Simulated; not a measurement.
# CH₉B₃OSiZn: a spread of methods and bases

Aim: run CH₉B₃OSiZn under a spread of inputs, and see what each costs and gives.

Method: the settings change from run to run; program: unnamed code, Gaussian basis.

### Step 1. The relaxed structure

The geometry comes from an earlier relaxation with PBE0-D4 in a triple-zeta def2 set; it is a stationary point, not always the lowest conformer.

16 atoms, charge 0, spin multiplicity 1.

Atoms are counted from 1 here; the program's logs count them from 0.

Bond lengths: B1–B2 1.528 Å, B1–Zn3 2.231 Å, B1–H8 1.208 Å, B1–H9 1.208 Å, B2–Zn3 2.297 Å, B2–H10 1.185 Å, Zn3–C4 1.978 Å, C4–O5 1.433 Å, C4–H11 1.098 Å, C4–H12 1.098 Å, O5–Si6 1.651 Å, Si6–B7 2.000 Å, Si6–H13 1.498 Å, Si6–H14 1.498 Å, B7–H15 1.197 Å, B7–H16 1.195 Å. Angles: B2–B1–Zn3 72.6°, B2–B1–H8 120.7°, B2–B1–H9 120.8°, Zn3–B1–H8 95.8°, Zn3–B1–H9 95.8°, H8–B1–H9 118.2°, B1–B2–Zn3 67.9°, B1–B2–H10 176.9°, Zn3–B2–H10 115.1°, B1–Zn3–B2 39.4°, B1–Zn3–C4 159.6°, B2–Zn3–C4 161.0°, Zn3–C4–O5 107.0°, Zn3–C4–H11 111.3°, Zn3–C4–H12 111.4°, O5–C4–H11 110.3°, O5–C4–H12 110.3°, H11–C4–H12 106.6° and more.

### Step 2. PBEsol/pcseg-2

in.yaml reads:

```yaml
crystal:
  periodic: [false, false, false]
  atoms:
    - {symbol: B, position_ang: [3.294269, -1.777866, 1.575346]}
    - {symbol: B, position_ang: [3.181901, -0.302415, 1.957993]}
    - {symbol: Zn, position_ang: [1.472095, -0.968165, 0.575337]}
    - {symbol: C, position_ang: [-0.169012, -0.915399, -0.527051]}
    - {symbol: O, position_ang: [-0.744145, 0.385820, -0.358404]}
    - {symbol: Si, position_ang: [-2.145719, 0.771990, -1.140258]}
    - {symbol: B, position_ang: [-2.729007, 2.640826, -0.729071]}
    - {symbol: H, position_ang: [3.854152, -2.110072, 0.558001]}
    - {symbol: H, position_ang: [2.716664, -2.626639, 2.211373]}
    - {symbol: H, position_ang: [3.148234, 0.834717, 2.288636]}
    - {symbol: H, position_ang: [-0.883129, -1.690676, -0.217730]}
    - {symbol: H, position_ang: [0.053907, -1.098766, -1.586926]}
    - {symbol: H, position_ang: [-3.225138, -0.191964, -0.752595]}
    - {symbol: H, position_ang: [-1.962791, 0.615613, -2.619157]}
    - {symbol: H, position_ang: [-3.736013, 3.054063, -1.227559]}
    - {symbol: H, position_ang: [-2.126278, 3.378925, -0.007925]}
basis:
  gaussian: {orbitals: pcseg-2}
hamiltonian: {xc: {name: PBEsol}}
```

The run is started by

```bash
$ dft run in.yaml --threads 2 --pin off --events-out ev --progress --plain --max-ram 32768MiB --backend cuda --devices 0, --max-vram 18GiB
```

The log of the run:

```text
Functional definition: PBEsol
  name "PBEsol"
  cite "Perdew et al., Phys. Rev. Lett. 100, 136406 (2008) doi:10.1103/PhysRevLett.100.136406"
  cite "Perdew, Burke & Ernzerhof, Phys. Rev. Lett. 77, 3865 (1996) doi:10.1103/PhysRevLett.77.3865"
  parent pbesol
  exchange = pbesol_x
  correlation = pbesol_c
2027 factors; their error is unknown
mean field evaluation 1: about -61439.2519 eV, gradient 1.2e2 eV
mean field evaluation 2: about -61282.8104 eV, gradient 2.8e2 eV
mean field evaluation 4: about -61409.4722 eV, gradient 8.5e1 eV
mean field evaluation 8: about -61464.0940 eV, gradient 6.9e-1 eV
mean field -61464.09462391 eV, -2258.7638155690 hartree, gradient 1.2e-5 eV, S^2 0.000000; 0 other end points of the search recorded, 0 dependent functions left out
reference -61464.09470832 eV, -2258.7638186710 hartree; 41, 41 occupied and 325, 325 virtual orbitals, 2027 factors
Total energy: -61464.09470832 eV, -2258.7638186710 hartree
```

It took 2.1 s on 1 × H100 (card shared with other runs) with 2 threads of AMD EPYC 7R13, shared host; peak host memory 0.88 GiB.

### Step 3. B97/x2c-TZVPPall

This run has unrestricted orbitals.

Changes to in.yaml since step 2:

```diff
@@ -20,3 +20,4 @@
 basis:
-  gaussian: {orbitals: pcseg-2}
-hamiltonian: {xc: {name: PBEsol}}
+  gaussian: {orbitals: x2c-TZVPPall}
+magnetization: {spin_polarized: true, initial_magnetization: 0}
+hamiltonian: {xc: {name: B97}}
```

Launched as before.

The log of the run (excerpt; [...] marks lines left out):

```text
Functional definition: B97
  name "B97"
  cite "Becke, J. Chem. Phys. 107, 8554 (1997) doi:10.1063/1.475007"
[...]
      + integral(e_c_pw_opposite_spin*poly(b97_u_opposite, cos0, cos1, cos2))
2215 factors; their error is unknown
[...]
mean field -62019.91070102 eV, -2279.1896796571 hartree, gradient 4.5e-5 eV, S^2 0.000000; 0 other end points of the search recorded, 0 dependent functions left out
reference -62019.91074576 eV, -2279.1896813011 hartree; 41, 41 occupied and 346, 346 virtual orbitals, 2215 factors
Total energy: -62019.91074576 eV, -2279.1896813011 hartree
Relativity: scalar
```

Wall time 4 s (1 × H100 (card shared with other runs) with 2 threads of AMD EPYC 7R13, shared host); peak host memory 1.1 GiB.

⟨S²⟩ 0.000.

### Step 4. BHLYP/STO-3G

This run has atoms shaken by 0.15 Å, D3(BJ) dispersion.

in.yaml reads:

```yaml
crystal:
  periodic: [false, false, false]
  atoms:
    - {symbol: B, position_ang: [3.293098, -1.821062, 1.545311]}
    - {symbol: B, position_ang: [3.118152, -0.259717, 2.104717]}
    - {symbol: Zn, position_ang: [1.311656, -1.017192, 0.492554]}
    - {symbol: C, position_ang: [-0.092972, -0.950735, -0.450499]}
    - {symbol: O, position_ang: [-0.786530, 0.461872, -0.413990]}
    - {symbol: Si, position_ang: [-2.219516, 0.678771, -1.065148]}
    - {symbol: B, position_ang: [-2.953289, 2.953864, -0.796033]}
    - {symbol: H, position_ang: [3.901471, -2.369443, 0.598571]}
    - {symbol: H, position_ang: [2.515251, -2.677855, 2.186571]}
    - {symbol: H, position_ang: [3.007085, 0.789403, 2.260109]}
    - {symbol: H, position_ang: [-1.009830, -1.595104, -0.400918]}
    - {symbol: H, position_ang: [0.303781, -1.072342, -1.740873]}
    - {symbol: H, position_ang: [-3.134127, -0.068510, -0.739073]}
    - {symbol: H, position_ang: [-2.041897, 0.505486, -2.622735]}
    - {symbol: H, position_ang: [-3.549003, 3.182528, -1.127473]}
    - {symbol: H, position_ang: [-2.048610, 3.591131, 0.099039]}
basis:
  gaussian: {orbitals: STO-3G}
hamiltonian: {xc: {name: BHLYP}, dispersion: d3bj}
output: {forces: true}
```

The run is started by

```bash
$ dft run in.yaml --threads 2 --pin off --events-out ev --progress --plain --max-ram 32768MiB --backend cpu
```

The log of the run (excerpt; [...] marks lines left out):

```text
Functional definition: BHLYP
  name "BHLYP"
  cite "Becke, J. Chem. Phys. 98, 1372 (1993) doi:10.1063/1.464304"
  cite "Becke, Phys. Rev. A 38, 3098 (1988) doi:10.1103/PhysRevA.38.3098"
  cite "Lee, Yang & Parr, Phys. Rev. B 37, 785 (1988) doi:10.1103/PhysRevB.37.785"
[...]
723 factors; integrals over basis functions are off by at most 5.6e-4 eV
[...]
mean field -60813.04738022 eV, -2234.8382706589 hartree, gradient 4.6e-6 eV, S^2 0.000000; 6 other end points of the search recorded, 0 dependent functions left out
[...]
reference -60813.04757047 eV, -2234.8382776508 hartree; 41, 41 occupied and 20, 20 virtual orbitals, 723 factors
Total energy: -60813.59490912 eV, -2234.8583919749 hartree
Atom 0 at     3.293098    -1.821062     1.545311 Å, force    -3.077543    -0.184946     0.632499 eV/Å
[...]
Atom 6 at    -2.953289     2.953864    -0.796033 Å, force    45.639172   -18.737770    25.525783 eV/Å
Atom 7 at     3.901471    -2.369443     0.598571 Å, force    -0.663152     1.536600     1.994221 eV/Å
Atom 8 at     2.515251    -2.677855     2.186571 Å, force     2.224414     2.153388    -1.233444 eV/Å
Atom 9 at     3.007085     0.789403     2.260109 Å, force    -0.191018     3.907082     1.359133 eV/Å
Atom 10 at    -1.009830    -1.595104    -0.400918 Å, force     1.556266    -0.593261     0.239915 eV/Å
Atom 11 at     0.303781    -1.072342    -1.740873 Å, force    -1.345268     0.296375     4.863514 eV/Å
Atom 12 at    -3.134127    -0.068510    -0.739073 Å, force    -6.339308    -5.573128     2.634174 eV/Å
Atom 13 at    -2.041897     0.505486    -2.622735 Å, force    -0.487711     0.186734     2.591699 eV/Å
Atom 14 at    -3.549003     3.182528    -1.127473 Å, force   -40.319023    16.212123   -22.287819 eV/Å
Atom 15 at    -2.048610     3.591131     0.099039 Å, force    -3.653304    -1.684296    -3.363455 eV/Å
Dipole moment:    -0.260006     0.146162     0.062115 e Å
```

It took 16 s on 2 threads of AMD EPYC 7R13, shared host.

Largest force 55.548 eV/Å, dipole 1.46 D.

### Step 5. SVWN5/def2-SVP

This run has coordinates scaled by 1.25, relativity set to none, the search for lower states set to off.

in.yaml reads:

```yaml
crystal:
  periodic: [false, false, false]
  atoms:
    - {symbol: B, position_ang: [4.117837, -2.222333, 1.969182]}
    - {symbol: B, position_ang: [3.977377, -0.378019, 2.447491]}
    - {symbol: Zn, position_ang: [1.840119, -1.210207, 0.719172]}
    - {symbol: C, position_ang: [-0.211265, -1.144249, -0.658814]}
    - {symbol: O, position_ang: [-0.930181, 0.482275, -0.448005]}
    - {symbol: Si, position_ang: [-2.682149, 0.964988, -1.425322]}
    - {symbol: B, position_ang: [-3.411258, 3.301033, -0.911338]}
    - {symbol: H, position_ang: [4.817690, -2.637590, 0.697501]}
    - {symbol: H, position_ang: [3.395830, -3.283299, 2.764216]}
    - {symbol: H, position_ang: [3.935292, 1.043396, 2.860795]}
    - {symbol: H, position_ang: [-1.103911, -2.113345, -0.272163]}
    - {symbol: H, position_ang: [0.067384, -1.373458, -1.983657]}
    - {symbol: H, position_ang: [-4.031423, -0.239955, -0.940743]}
    - {symbol: H, position_ang: [-2.453488, 0.769516, -3.273946]}
    - {symbol: H, position_ang: [-4.670017, 3.817579, -1.534449]}
    - {symbol: H, position_ang: [-2.657848, 4.223657, -0.009907]}
basis:
  gaussian: {orbitals: def2-SVP}
hamiltonian: {xc: {name: SVWN5}, pseudopotentials: {relativity: none}}
scf: {lower_state_search: off}
output: {forces: true}
```

Same command.

The log of the run (excerpt; [...] marks lines left out):

```text
Functional definition: SVWN5
  name "SVWN5"
  cite "Dirac, Proc. Camb. Phil. Soc. 26, 376 (1930) doi:10.1017/S0305004100016108"
  cite "Slater, Phys. Rev. 81, 385 (1951) doi:10.1103/PhysRev.81.385"
  cite "Vosko, Wilk & Nusair, Can. J. Phys. 58, 1200 (1980) doi:10.1139/p80-159"
[...]
1839 factors; their error is unknown
[...]
mean field -61369.42098189 eV, -2255.2846233968 hartree, gradient 1.8e-6 eV, S^2 0.000000; 0 other end points of the search recorded, 0 dependent functions left out
[...]
reference -61369.42104788 eV, -2255.2846258218 hartree; 41, 41 occupied and 123, 123 virtual orbitals, 1839 factors
Total energy: -61369.42104788 eV, -2255.2846258218 hartree
Atom 0 at     4.117837    -2.222333     1.969182 Å, force    -1.068538     1.284107    -0.337778 eV/Å
Atom 1 at     3.977377    -0.378019     2.447491 Å, force    -0.391247    -1.421410    -0.715012 eV/Å
[...]
Atom 8 at     3.395830    -3.283299     2.764216 Å, force     1.541633     2.399909    -1.639156 eV/Å
Atom 9 at     3.935292     1.043396     2.860795 Å, force     0.085643    -3.273708    -0.959580 eV/Å
Atom 10 at    -1.103911    -2.113345    -0.272163 Å, force     2.494336     2.978773    -1.087175 eV/Å
Atom 11 at     0.067384    -1.373458    -1.983657 Å, force    -0.880777     0.846752     3.845342 eV/Å
Atom 12 at    -4.031423    -0.239955    -0.940743 Å, force     1.922941     1.748166    -0.691310 eV/Å
Atom 13 at    -2.453488     0.769516    -3.273946 Å, force    -0.337000     0.301372     2.650476 eV/Å
Atom 14 at    -4.670017     3.817579    -1.534449 Å, force     2.746801    -1.245483     1.308705 eV/Å
Atom 15 at    -2.657848     4.223657    -0.009907 Å, force    -1.603633    -2.128019    -1.989362 eV/Å
Dipole moment:     0.122379     0.117973     0.098743 e Å
Checks for a lower state left out: stability, starts, cluster_reference, orbital_swaps, neighbouring_geometries, increment
```

Wall time 1.9 s (2 threads of AMD EPYC 7R13, shared host).

Largest force 4.035 eV/Å, dipole 0.94 D.

(Part 1 of 2 ends here.)
